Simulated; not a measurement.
**SrMg2Bi2 under changes of volume**

One of the cells (32.252 Å³/atom); the others are scaled copies at fixed shape and fractional positions:

```
CELL_PARAMETERS angstrom
4.82971 0.00000 0.00000
-2.41486 4.18265 0.00000
0.00000 0.00000 7.98289
ATOMIC_POSITIONS crystal
Bi 0.33333 0.66667 0.25327
Bi 0.66667 0.33333 0.74673
Sr 0.00000 0.00000 0.00000
Mg 0.33333 0.66667 0.62496
Mg 0.66667 0.33333 0.37504
```

The cell comes from a database or a generator and needn't be the stable form of this composition.

* Program: an electronic-structure code
* Functional: PBE
* Potentials or basis: built-in PAW
* Cutoff: 420 eV (not typed: the program's choice for these potentials)
* k mesh: 7 × 7 × 4
* Occupations: fermi-dirac, width 0.05 eV
* Spin: no spin polarisation

| volume (Å³/atom) | energy over the lowest point (meV/atom) | pressure (GPa) | gap on the mesh (eV) | largest force (eV/Å) |
| --- | --- | --- | --- | --- |
| 30.317 | 22.16 | 3.1 | 0.73 | 0.205 |
| 30.962 | 11.51 | 2.2 | 0.64 | 0.156 |
| 31.607 | 4.50 | 1.3 | 0.56 | 0.110 |
| 32.252 | 0.77 | 0.5 | 0.48 | 0.067 |
| 32.898 | 0.00 | -0.2 | 0.41 | 0.027 |
| 33.543 | 1.91 | -0.8 | 0.34 | 0.011 |
| 34.188 | ? | ? | ? | ? |

**Question.** What does the run at 34.188 Å³/atom give?

**Answer.** Energy over the lowest point 6.22 meV/atom; pressure -1.3 GPa; gap on the mesh 0.27 eV; largest force 0.046 eV/Å.

Worked out: A Birch-Murnaghan fit of order 3 (a polynomial in V^(-2/3)) to the other rows has its minimum at 32.75 Å³/atom with B0 = V·E''(V) = 34 GPa and B' = 4.2 at fixed shape and positions, which overstates the stiffness. It gives 6.23 meV/atom at 34.188 Å³/atom, against the run's 6.22, and -dE/dV = -1.4 GPa, against -1.3. 

Energies are extrapolated to zero smearing.

Caveats: odd divisions of the mesh miss points on the zone boundary, where band edges often lie, so the gap on the mesh can be too wide; spin-orbit coupling is left out, which as a rule narrows the gap of such compounds by several tenths of an eV.

A mesh can miss the band edges.

Timing: 7 timed runs behind this (PBE single point; inputs of 5 atoms) needed 4 to 5.8 s of wall time each (median 4.3 s), on 2 threads of Arm Neoverse V1. Launch command: `dft run input.yaml --threads 2 --pin off --max-ram 5120MiB --backend cpu --events-out ev --progress --plain --runs-dir out`. The hosts were shared, and the program was a development build.
